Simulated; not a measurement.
**TiO(100) (C2/m bulk, slab 9 Å thick): relaxation and tunnelling images**

The task: relax TiO(100) (C2/m bulk, slab 9 Å thick) and compute the vacuum tail of its states by energy, as an STM tip samples it.

Method: DFT PBE, scalar-relativistic, plane waves, PAW.

## 1. The structure to begin with

The structure is monoclinic, space group P2/m (No. 10). The conventional cell has a = 5.855 Å, b = 4.142 Å, c = 26.906 Å, α = 90.00°, β = 90.00°, γ = 90.00°. Ti (site symmetry m) is surrounded by 2 O at 2.03 to 2.23 Å. Around O (site symmetry m) lie 2 Ti at 2.04 to 2.07 Å. Ti (site symmetry m) is surrounded by 5 O at 2.07 to 2.11 Å. Around Ti (site symmetry m) lie 5 O at 1.95 to 2.17 Å. Around O (site symmetry m) lie 5 Ti at 2.03 to 2.17 Å. O (site symmetry m) has 5 Ti at 1.95 to 2.23 Å as nearest neighbours. Only part of the 12 independent sites is listed.

Structure file:

```xyz
22
Lattice="4.1420 0.0000 0.0000 0.0000 5.8550 0.0000 0.0000 0.0000 26.9062" Properties=species:S:1:pos:R:3 pbc="T T T"
Ti    2.0710    1.5209    9.0000
O     0.0000    4.4484    9.0000
Ti    0.0000    0.0953   10.4250
Ti    0.0000    3.0268   10.4606
O     2.0710    2.9244   10.4695
O     2.0710    5.8362   10.6120
O     0.0000    1.6539   11.8411
O     0.0000    4.5657   11.9836
Ti    2.0710    4.4633   11.9925
Ti    2.0710    1.5398   12.0281
Ti    0.0000    0.1142   13.4531
O     2.0710    3.0417   13.4531
Ti    2.0710    4.5437   14.8781
Ti    2.0710    1.6201   14.9137
O     0.0000    1.5178   14.9226
O     0.0000    4.4296   15.0651
O     2.0710    0.2473   16.2942
O     2.0710    3.1591   16.4367
Ti    0.0000    3.0567   16.4456
Ti    0.0000    0.1332   16.4812
Ti    2.0710    4.5626   17.9062
O     0.0000    1.6351   17.9062
```

Slab cut from the bulk at the bulk's listed lattice constants, lower half held.

## 2. Relaxing the atoms

File input.yaml:

```yaml
crystal:
  lattice:
    - [4.142, 0.0, 0.0]
    - [0.0, 5.855, 0.0]
    - [0.0, 0.0, 26.9062398836]
  atoms:
    - { symbol: Ti, position: [0.5, 0.25975576, 0.3344948993], spin: 1.0 }
    - { symbol: O, position: [0.0, 0.75975576, 0.3344948993] }
    - { symbol: Ti, position: [0.0, 0.01627761, 0.3874565295], spin: 1.0 }
    - { symbol: Ti, position: [0.0, 0.51695565, 0.3887805695], spin: 1.0 }
    - { symbol: O, position: [0.5, 0.49947517, 0.3891115795] }
    - { symbol: O, position: [0.5, 0.99678735, 0.3944077395] }
    - { symbol: O, position: [0.0, 0.28247994, 0.4400871497] }
    - { symbol: O, position: [0.0, 0.77979213, 0.4453833198] }
    - { symbol: Ti, position: [0.5, 0.76231164, 0.4457143298], spin: 1.0 }
    - { symbol: Ti, position: [0.5, 0.26298968, 0.4470383698], spin: 1.0 }
    - { symbol: Ti, position: [0.0, 0.01951153, 0.5], spin: 1.0 }
    - { symbol: O, position: [0.5, 0.51951153, 0.5] }
    - { symbol: Ti, position: [0.5, 0.77603337, 0.5529616302], spin: 1.0 }
    - { symbol: Ti, position: [0.5, 0.27671142, 0.5542856702], spin: 1.0 }
    - { symbol: O, position: [0.0, 0.25923093, 0.5546166802] }
    - { symbol: O, position: [0.0, 0.75654312, 0.5599128503] }
    - { symbol: O, position: [0.5, 0.04223571, 0.6055922605] }
    - { symbol: O, position: [0.5, 0.53954789, 0.6108884205] }
    - { symbol: Ti, position: [0.0, 0.5220674, 0.6112194305], spin: 1.0 }
    - { symbol: Ti, position: [0.0, 0.02274545, 0.6125434705], spin: 1.0 }
    - { symbol: Ti, position: [0.5, 0.77926729, 0.6655051007], spin: 1.0 }
    - { symbol: O, position: [0.0, 0.27926729, 0.6655051007] }
basis:
  ecutwfc: 420.0
  fft_grid_basis: typed
kpoints:
  mp_grid: { grid: [6, 5, 1] }
hamiltonian:
  xc: pbe
  pseudopotentials: { kind: paw }
scf:
  occupations: { method: gaussian, width: 0.05 }
output:
  forces: true
  eigenvalues: true
  populations: true
efield:
  axis: 3
  dipole_correction: true
  ramp_width: 0.04
magnetization:
  spin_polarized: true
relax:
  adjacent_minimum: "off"
  f_tol: 0.04
  max_steps: 40
  constraints: [{ sites: [0, 1, 2, 3, 4, 5, 6, 7, 8, 9] }]
```

The run is started by

```sh
$ dft run input.yaml --threads 4 --pin off --max-ram 8847MiB --backend cpu --events-out ev --progress --plain --runs-dir out
```

Output:

```text
Warning: RAYON_NUM_THREADS=4 ignored (pool sized by the plan → 4); use --threads N
Engine: dft, aarch64-unknown-linux-gnu
Pseudopotentials: kind: paw
Pseudopotential: Ti, paw, valence charge 12, recommended cutoff 420 eV (normal), Ti.paw
Pseudopotential: O, paw, valence charge 6, recommended cutoff 420 eV (normal), O.paw
Functional definition: PBE
  parameter kappa = 0.804
  parameter beta = 0.06672455060314922
  exchange = pbe_x(kappa = kappa, mu = beta*pi^2/3)
  correlation = pbe_c(beta = beta)
Crystal: 22 atoms, lattice volume = 652.514 Å³
Basis set: ecut = 420 eV, 12663 PW (Γ), exchange–correlation on 60×80×360 points (8 copies of the dense FFT grid, shifted against one another)
Bands: 127, of which v1, the nominal top of the filled ones, is band 99 counted from 1 (98 counted from 0)
Symmetry: 2 space group operations
k-points: 12 of 30 (time reversal used)
Non-local potential: Ti, projectors of the file, l = 0: 3, l = 1: 2, l = 2: 3, l = 3: 1
Non-local potential: O, projectors of the file, l = 0: 2, l = 1: 2, l = 2: 1
PAW form: soft (Blöchl's): semilocal exchange-correlation on the pseudo side does not see the compensation charge
PAW one-centre angular grid: Ti, 590 points (default); XC on 64 Gauss nodes
PAW one-centre angular grid: O, 110 points (default); XC on 64 Gauss nodes
Initial density: superposition of atomic densities (neutral atoms: chi_scale 0, normalization atom)
Starting moments: Σ|m| = 11 μB on 11 of 22 sites
Initial wavefunctions: pseudopotential atomic-orbital guess
Functional: x = pbe(κ = 0.804, μ = 0.2195149727645171), c = pbe(β = 0.06672455060314922)
SCF iter   1: F=—  HF=-33776.796662 eV  |F-HF|=—  |Δ(HF+E_count)|=         —  Δρ=5.69e-2 (↑5.69e-2 ↓4.73e-2)  dr2=8.88e1  dr2_m=1.58e0  M=5.756 μB ∫|m|=6.010 μB  β_m=0.63  ethr=3.10e-3  p=0.000 e·Å  D=2.81e-14 V/Å  ΔV_dip=-0.00 eV  dr2_dipole=9.33e-9  V_vac-E_F(+/−)=6.93/6.93 eV  ⟨swp⟩=8.1  Hψ=14052  notcnv=0
Mixer restart at iter 1: flushing history
efield: sawtooth ramp at fractional position 0.9800 (placed from the atoms, in the widest stretch of the axis that holds none; the zero of the levels goes with the place), width 0.0400; the density the first Hamiltonian is built on has a dipole p = 0.000 e·Å; the dipole correction subtracts the counter field D = 2.81e-14 V/Å, which shifts the + side's vacuum level by -0.00 eV against the − side's; the planar-averaged density in the ramp window peaks in size at 4.3e-6 e/Å³
preconditioner: auto → LDOS  [metal: Δε(μ)=0.030 eV  Ē_g=8.845 eV  σ=0.050 eV  W_gap=0.32  n_scr=136 (ndim 8)  ℏωp=13.9 eV  f_vac=0.556  D(μ)=10.26/eV (n_scr^D=50)]
spin=Collinear: LDOS preconditioning applied to the charge; magnetization (m = ρ↑ − ρ↓) channel mixes plain (no charge-response kernel on spin).
SCF iter   2: F=—  HF=-33761.885887 eV  |F-HF|=—  |Δ(HF+E_count)|=    1.49e1  Δρ=2.88e-2 (↑2.88e-2 ↓2.36e-2)  dr2=2.65e1  dr2_m=3.31e-1  M=5.228 μB ∫|m|=5.511 μB  β_m=0.46  ethr=3.10e-3  p=-0.000 e·Å  D=-1.20e-4 V/Å  ΔV_dip=0.00 eV  dr2_dipole=1.12e-5  V_vac-E_F(+/−)=5.14/5.13 eV  ⟨swp⟩=3.7  Hψ=5723  notcnv=0  defer=444
density mixer auto → msr1: a metal under ldos (density of states about μ 1.56 of a free-electron gas's, 136 screened modes)
SCF iter   3: F=—  HF=-33756.307253 eV  |F-HF|=—  |Δ(HF+E_count)|=    5.58e0  Δρ=6.46e-3 (↑6.24e-3 ↓6.46e-3)  dr2=4.58e-1  dr2_m=3.89e-2  M=4.227 μB ∫|m|=4.469 μB  β_m=0.57  ethr=3.10e-3  p=-0.000 e·Å  D=-1.21e-4 V/Å  ΔV_dip=0.00 eV  dr2_dipole=1.13e-5  V_vac-E_F(+/−)=2.89/2.89 eV  ⟨swp⟩=5.5  Hψ=6568  notcnv=0  defer=422
SCF iter   4: F=—  HF=-33756.817887 eV  |F-HF|=—  |Δ(HF+E_count)|=   5.11e-1  Δρ=3.65e-3 (↑3.65e-3 ↓2.33e-3)  dr2=1.13e-1  dr2_m=3.12e-2  M=3.719 μB ∫|m|=3.889 μB  β_m=0.68  ethr=2.31e-4  p=-0.000 e·Å  D=-6.73e-5 V/Å  ΔV_dip=0.00 eV  dr2_dipole=1.41e-7  V_vac-E_F(+/−)=2.82/2.82 eV  ⟨swp⟩=4.5  Hψ=5159  notcnv=0  defer=423
SCF iter   5: F=—  HF=-33757.071424 eV  |F-HF|=—  |Δ(HF+E_count)|=         —  Δρ=5.31e-3 (↑5.31e-3 ↓4.64e-3)  dr2=3.56e-2  dr2_m=1.42e-1  M=2.770 μB ∫|m|=3.165 μB  β_m=0.68  ethr=5.69e-5  p=-0.000 e·Å  D=-4.50e-5 V/Å  ΔV_dip=0.00 eV  dr2_dipole=7.55e-7  V_vac-E_F(+/−)=2.78/2.78 eV  ⟨swp⟩=3.5  Hψ=5764  notcnv=0  defer=423
SCF iter   6: F=—  HF=-33757.078803 eV  |F-HF|=—  |Δ(HF+E_count)|=   7.38e-3  Δρ=2.83e-3 (↑2.83e-3 ↓2.73e-3)  dr2=1.97e-2  dr2_m=4.37e-2  M=2.628 μB ∫|m|=3.098 μB  β_m=0.84  ethr=1.80e-5  p=-0.000 e·Å  D=-3.68e-5 V/Å  ΔV_dip=0.00 eV  dr2_dipole=1.31e-6  V_vac-E_F(+/−)=2.82/2.82 eV  ⟨swp⟩=3.4  Hψ=5637  notcnv=0  defer=423
SCF iter   7: F=—  HF=-33757.085049 eV  |F-HF|=—  |Δ(HF+E_count)|=   6.25e-3  Δρ=1.04e-3 (↑1.04e-3 ↓5.11e-4)  dr2=8.62e-3  dr2_m=2.84e-3  M=2.495 μB ∫|m|=3.139 μB  β_m=0.92  ethr=9.97e-6  p=-0.000 e·Å  D=-4.08e-5 V/Å  ΔV_dip=0.00 eV  dr2_dipole=6.20e-7  V_vac-E_F(+/−)=2.95/2.95 eV  ⟨swp⟩=4.0  Hψ=5949  notcnv=0  defer=424
SCF iter   8: F=—  HF=-33757.085946 eV  |F-HF|=—  |Δ(HF+E_count)|=   8.97e-4  Δρ=3.09e-4 (↑3.09e-4 ↓2.78e-4)  dr2=1.37e-3  dr2_m=2.14e-4  M=2.462 μB ∫|m|=3.171 μB  β_m=0.89  ethr=4.35e-6  p=-0.000 e·Å  D=-3.22e-5 V/Å  ΔV_dip=0.00 eV  dr2_dipole=7.48e-7  V_vac-E_F(+/−)=2.98/2.98 eV  ⟨swp⟩=3.1  Hψ=5400  notcnv=0  defer=418
SCF iter   9: F=—  HF=-33757.086019 eV  |F-HF|=—  |Δ(HF+E_count)|=   7.26e-5  Δρ=1.75e-4 (↑1.75e-4 ↓1.25e-4)  dr2=4.35e-4  dr2_m=5.56e-5  M=2.465 μB ∫|m|=3.188 μB  β_m=0.88  ethr=6.91e-7  p=-0.000 e·Å  D=-1.86e-5 V/Å  ΔV_dip=0.00 eV  dr2_dipole=6.62e-8  V_vac-E_F(+/−)=2.98/2.98 eV  ⟨swp⟩=3.0  Hψ=5550  notcnv=0  defer=418
SCF iter  10: F=—  HF=-33757.086064 eV  |F-HF|=—  |Δ(HF+E_count)|=   4.48e-5  Δρ=7.94e-5 (↑7.94e-5 ↓5.32e-5)  dr2=5.69e-5  dr2_m=1.46e-5  M=2.464 μB ∫|m|=3.195 μB  β_m=0.82  ethr=2.20e-7  p=-0.000 e·Å  D=-9.66e-6 V/Å  ΔV_dip=0.00 eV  dr2_dipole=2.33e-8  V_vac-E_F(+/−)=2.98/2.98 eV  ⟨swp⟩=3.0  Hψ=4784  notcnv=0  defer=416
SCF iter  11: F=—  HF=-33757.086076 eV  |F-HF|=—  |Δ(HF+E_count)|=   1.26e-5  Δρ=2.73e-5 (↑2.73e-5 ↓2.31e-5)  dr2=7.33e-6  dr2_m=2.29e-6  M=2.464 μB ∫|m|=3.200 μB  β_m=0.81  ethr=2.87e-8  p=-0.000 e·Å  D=-4.22e-6 V/Å  ΔV_dip=0.00 eV  dr2_dipole=1.94e-9  V_vac-E_F(+/−)=2.99/2.99 eV  ⟨swp⟩=3.2  Hψ=5394  notcnv=0  defer=416
SCF iter  12: F=-33757.086070 eV  HF=-33757.086080 eV  |F-HF|=1.01e-5  |Δ(HF+E_count)|=   3.82e-6  Δρ=2.39e-5 (↑2.39e-5 ↓1.15e-5)  dr2=1.31e-5  dr2_m=8.77e-7  M=2.465 μB ∫|m|=3.203 μB  ethr=3.70e-9  p=-0.000 e·Å  D=-8.09e-7 V/Å  ΔV_dip=0.00 eV  dr2_dipole=9.75e-10  V_vac-E_F(+/−)=2.99/2.99 eV  ⟨swp⟩=17.3  Hψ=20401  notcnv=0
SCF 1 converged in 12 iterations: F = -33757.086070 eV  dr2 = 1.31e-5
relax step   1: F+E_penalty+E_count = -33757.08607006 eV  Δ(F+E_penalty+E_count) = +0.000e0 eV  max|allowed force component| = 2.727e0 eV/Å  Δτ_max = 0.0000 Å  (12 SCF iters, dr2 threshold 4.00e-5 eV, accepted)
[... from here on, the SCF cycles and remarks between the steps are left out ...]
relax step   2: F+E_penalty+E_count = -33758.04535599 eV  Δ(F+E_penalty+E_count) = -9.593e-1 eV  max|allowed force component| = 1.705e0 eV/Å  Δτ_max = 0.1995 Å  (9 SCF iters, dr2 threshold 1.00e-4 eV, accepted)
relax step   3: F+E_penalty+E_count = -33758.32718900 eV  Δ(F+E_penalty+E_count) = -2.818e-1 eV  max|allowed force component| = 1.109e0 eV/Å  Δτ_max = 0.1932 Å  (16 SCF iters, dr2 threshold 1.00e-4 eV, accepted)
relax step   4: F+E_penalty+E_count = -33758.30543262 eV  Δ(F+E_penalty+E_count) = +2.176e-2 eV  max|allowed force component| = 1.116e0 eV/Å  Δτ_max = 0.1394 Å  (9 SCF iters, dr2 threshold 1.00e-4 eV, rejected (line search))
relax step   5: F+E_penalty+E_count = -33758.41392353 eV  Δ(F+E_penalty+E_count) = -8.673e-2 eV  max|allowed force component| = 8.079e-2 eV/Å  Δτ_max = 0.0686 Å  (15 SCF iters, accepted)
relax step   6: F+E_penalty+E_count = -33758.41494054 eV  Δ(F+E_penalty+E_count) = -1.017e-3 eV  max|allowed force component| = 4.313e-2 eV/Å  Δτ_max = 0.0060 Å  (11 SCF iters, accepted)
relax step   7: F+E_penalty+E_count = -33758.41517214 eV  Δ(F+E_penalty+E_count) = -2.316e-4 eV  max|allowed force component| = 2.901e-2 eV/Å  Δτ_max = 0.0128 Å  (9 SCF iters, accepted)
SCF converged after 9 iterations
Magnetization: 1.1895 μB (99.5948 up, 98.4052 down)
Absolute magnetization: 2.2686 μB (∫|ρ↑−ρ↓|, with the PAW one-centre terms)
Spin contamination: 0.3945 ħ² per cell (⟨S²⟩ above its minimum at these occupations)
Per-site moments (μB) at R_I (Å): [(0.7329409331235286, 0.8382472584974265), (0.013137128263597359, 0.8407668514465089), (-0.03543237657815176, 0.8540274591920518), (0.04625868634137905, 0.8030964173834267), (0.0030175457474723158, 0.8382472584974265), (-0.007350414813352259, 0.8030964968676072), (-0.000897263982531415, 0.8030964173834267), (-0.002207210066711213, 0.855063014674551), (-0.03985177771590988, 0.8030964968676072), (-0.05124492580164976, 0.8556081965906789), (0.030374100713882583, 0.8467778265439724), (0.0010338549916393109, 0.8268363746021516), (0.004836395198378635, 0.8390934260392676), (0.0016343813671475102, 0.8272585928818398), (-0.00010142687269140288, 0.8557956531171653), (0.0009263981668864395, 0.8467778265439724), (-0.0031666033140840795, 0.8105715163068128), (0.004183324585540048, 0.8194566584923969), (-0.09222714562787365, 0.7877564559464182), (0.06669580095521203, 0.7543988977152873), (0.040197430782264544, 0.8105715163068128), (-0.0022340350385118613, 0.7543988977152873)]
Free energy (F): -33758.415172 eV
Harris-Foulkes:  -33758.415172 eV  (|F-HF|=1.38e-8)
Internal energy: -33758.404897 eV  (E = F + TS)
E sigma→0 (E₀):  -33758.410035 eV
Entropy (-TS):   -0.010275 eV (-0.467 meV/atom)
Fermi energy:    3.489582 eV
Dipole field:    D = 0.006215 V/Å  (p = 0.022411 e·Å, saw-weighted, corrected)
Work function:   Φ+ = 2.7714 eV   Φ− = 2.9386 eV
Levels:          The Fermi level and band energies are counted from a zero that moves with the ramp; work functions are not
--- Per-component energies (eV) ---
  E_band       = -3676.228410
  E_kinetic    = 4942.417008
  E_local      = -284231.830948  (includes V_loc(G=0)·N_el)
  E_nonlocal   = 615.096591
  E_hartree    = 139828.191394
  E_xc         = -1890.442885
  E_vxc        = -2386.658217  (∫ρ·V_xc dr)
  E_paw        = -13262.875829  (= ΣΔE_a)
  E_vpaw       = -2271.703090  (= ΣTr[D̂ρ^β])
  E_aug_tail   = 0.028093  (compensation charges beyond the density's cutoff)
  E_efield     = 0.000070  (sawtooth field / dipole correction)
  E_vefield    = 0.017964  (∫n·V_field dr)
  E_ewald      = 120241.011608
  E_smearing   = -0.010275  (= −TS)
  E_closure    = -0.000000  (closes the sum)
  Σ components = -33758.415172   (vs F -33758.415172, Δ=0.00e0)
--- Forces (eV/Å), atoms counted from 1 ---
  atom   1  Ti     0.00000000    -0.50650447     1.89645899
  atom   2  O      0.00000000     0.21937711     2.72157645
  atom   3  Ti     0.00000000    -1.37527961    -2.68013385
  atom   4  Ti     0.00000000     1.61601653    -2.73180471
  atom   5  O      0.00000000     0.41159962    -0.09952961
  atom   6  O      0.00000000     1.51117608    -1.54165738
  atom   7  O      0.00000000    -1.33863451     1.56970799
  atom   8  O      0.00000000    -0.40625325    -0.21499332
  atom   9  Ti     0.00000000    -0.18210471     0.49009232
  atom  10  Ti     0.00000000     0.06127055     0.58372818
  atom  11  Ti     0.00000000     0.01817718     0.00595846
  atom  12  O      0.00000000    -0.00244117    -0.00246634
  atom  13  Ti     0.00000000     0.00690632    -0.01116660
  atom  14  Ti     0.00000000    -0.01444708     0.01935062
  atom  15  O      0.00000000     0.01538795    -0.01835889
  atom  16  O      0.00000000    -0.00224031     0.00267847
  atom  17  O      0.00000000     0.00247872    -0.00084059
  atom  18  O      0.00000000    -0.00013480     0.00906619
  atom  19  Ti     0.00000000    -0.00670040    -0.01149818
  atom  20  Ti     0.00000000     0.01485853     0.01949034
  atom  21  Ti     0.00000000    -0.01353570    -0.00655624
  atom  22  O      0.00000000    -0.02901061     0.00087177
  max |Σ_I F_I| component: 3.80e-5 eV/Å
--- Band table (eV; the first three rows and the last of 24) ---
  k-point 0 ↑: bands = ["-54.4743", "-54.4071", "-54.2626", "-54.2540", "-54.2169", "-54.1934", "-54.1366", "-54.1152", "-53.9928", "-53.8728", "-53.6577", "-31.0190", "-30.9662", "-30.9360", "-30.9035", "-30.8907", "-30.8638", "-30.8146", "-30.7308", "-30.6797", "-30.6684", "-30.6374", "-30.6159", "-30.6056", "-30.5931", "-30.5927", "-30.5393", "-30.5319", "-30.4697", "-30.4619", "-30.4595", "-30.4418", "-30.4001", "-30.3720", "-30.3545", "-30.3239", "-30.2772", "-30.2454", "-30.1429", "-30.0842", "-30.0331", "-30.0013", "-29.7202", "-29.5390", "-17.6697", "-17.4656", "-17.1599", "-17.1151", "-17.0732", "-17.0161", "-16.8298", "-16.6647", "-16.2354", "-14.9316", "-13.8337", "-4.2419", "-4.1735", "-3.9999", "-3.8577", "-3.7882", "-3.7190", "-3.6812", "-3.5704", "-3.3334", "-3.3211", "-3.0088", "-2.9756", "-2.9431", "-2.8008", "-2.7003", "-2.6820", "-2.3093", "-2.2412", "-2.1801", "-2.1324", "-2.1191", "-2.0357", "-1.8349", "-1.7297", "-1.6918", "-1.5886", "-1.1938", "-0.8727", "-0.7271", "-0.6085", "0.0856", "0.1177", "0.6557", "0.7878", "1.4205", "1.5303", "1.5565", "1.8023", "1.9870", "2.0565", "2.3794", "2.7439", "3.0179", "3.2608", "3.4518", "3.5112", "3.7611", "3.7651", "3.8577", "4.0347", "4.1262", "4.2536", "4.2824", "4.3274", "4.3805", "4.4956", "4.6232", "4.6389", "4.7840", "4.7965", "4.9117", "4.9367", "5.0123", "5.1415", "5.1716", "5.2263", "5.3085", "5.3460", "5.4657", "5.4711", "5.5778", "5.6209"]
[... 3 lines left out ...]
--- Relaxed structure (7 steps of the walk, 6 accepted, 0 SCFs on fresh bases) ---
  F+E_penalty+E_count = -33758.41517214 eV   max|allowed force component| = 2.901e-2 eV/Å
  atoms:
    - { symbol: Ti, position: [0.49999999999999994, 0.25975575999999995, 0.33449489929999987] }
    - { symbol: O, position: [0.0, 0.7597557599999999, 0.33449489929999987] }
    - { symbol: Ti, position: [0.0, 0.01627761, 0.3874565294999999] }
    - { symbol: Ti, position: [0.0, 0.5169556499999999, 0.38878056949999995] }
    - { symbol: O, position: [0.49999999999999994, 0.49947516999999997, 0.3891115794999999] }
    - { symbol: O, position: [0.49999999999999994, 0.9967873499999998, 0.3944077394999999] }
    - { symbol: O, position: [0.0, 0.28247994, 0.4400871496999999] }
    - { symbol: O, position: [0.0, 0.7797921299999999, 0.4453833197999999] }
    - { symbol: Ti, position: [0.49999999999999994, 0.76231164, 0.4457143297999999] }
    - { symbol: Ti, position: [0.49999999999999994, 0.26298968, 0.44703836979999995] }
    - { symbol: Ti, position: [0.0, 0.033046978290674586, 0.4992179329906744] }
    - { symbol: O, position: [0.49999999999999994, 0.5239175469093753, 0.49918156774033623] }
    - { symbol: Ti, position: [0.49999999999999994, 0.7826312943526224, 0.5496413854649147] }
    - { symbol: Ti, position: [0.49999999999999994, 0.2847970575979224, 0.552548129539021] }
    - { symbol: O, position: [0.0, 0.2787040915754341, 0.5569274878831835] }
    - { symbol: O, position: [0.0, 0.8005136083749901, 0.5563175777103221] }
    - { symbol: O, position: [0.49999999999999994, 0.03575905261571729, 0.6072615374432506] }
    - { symbol: O, position: [0.49999999999999994, 0.5390613119303022, 0.6082307815888921] }
    - { symbol: Ti, position: [0.0, 0.550246849487818, 0.6137993465634295] }
    - { symbol: Ti, position: [0.0, 0.049975897432832116, 0.6194152524862114] }
    - { symbol: Ti, position: [0.49999999999999994, 0.79195791599301, 0.6574520299328882] }
    - { symbol: O, position: [0.0, 0.3015160074460133, 0.6597132012272029] }
--- Löwdin populations: 22 sites ---
  site symbol       q [e]    m [muB]
     0     Ti     11.3083     1.1777
     1      O      6.7504     0.0130
     2     Ti     11.1679    -0.0422
     3     Ti     11.1331     0.0785
     4      O      6.6583    -0.0009
     5      O      6.6569    -0.0083
     6      O      6.6738    -0.0001
     7      O      6.6866    -0.0020
     8     Ti     11.1796    -0.0640
     9     Ti     11.2445    -0.0790
    10     Ti     11.3655     0.0494
    11      O      6.6680     0.0015
    12     Ti     11.2095     0.0097
    13     Ti     11.1613     0.0034
    14      O      6.7147    -0.0003
    15      O      6.7149     0.0010
    16      O      6.6539    -0.0041
    17      O      6.6544     0.0056
    18     Ti     11.1689    -0.1764
    19     Ti     11.1620     0.1417
    20     Ti     11.3932     0.0740
    21      O      6.6472    -0.0021
  spilling = 0.005187 (of n_electrons = 198.000000)
```

Wall time 12 min (4 threads of Arm Neoverse V2, shared host); peak memory 2.8 GiB.

The steps of the relaxation:

| step | energy from step 1 (eV/cell) | largest force component (eV/Å) |
| --- | --- | --- |
| 1 | 0.0000 | 2.7266 |
| 2 | -0.9593 | 1.7053 |
| 3 | -1.2411 | 1.1095 |
| 4 | -1.2194 | 1.1164 |
| 5 | -1.3279 | 0.0808 |
| 6 | -1.3289 | 0.0431 |
| 7 | -1.3291 | 0.0290 |

Step 1 is the start. Step 4 was tried and not accepted.

A dipole layer in the vacuum cancels the field that periodic copies would set up if the slab's two faces differ.

Atoms 1, 2, 3, 4, 5, 6, 7, 8, 9, 10 (counted from 1; the input counts from 0) are held at their places.

This gives work function 2.77 eV (top face), 2.94 eV (bottom face); dipole along +c 0.022 e·Å per cell.

(Continued in part 2 of 2.)
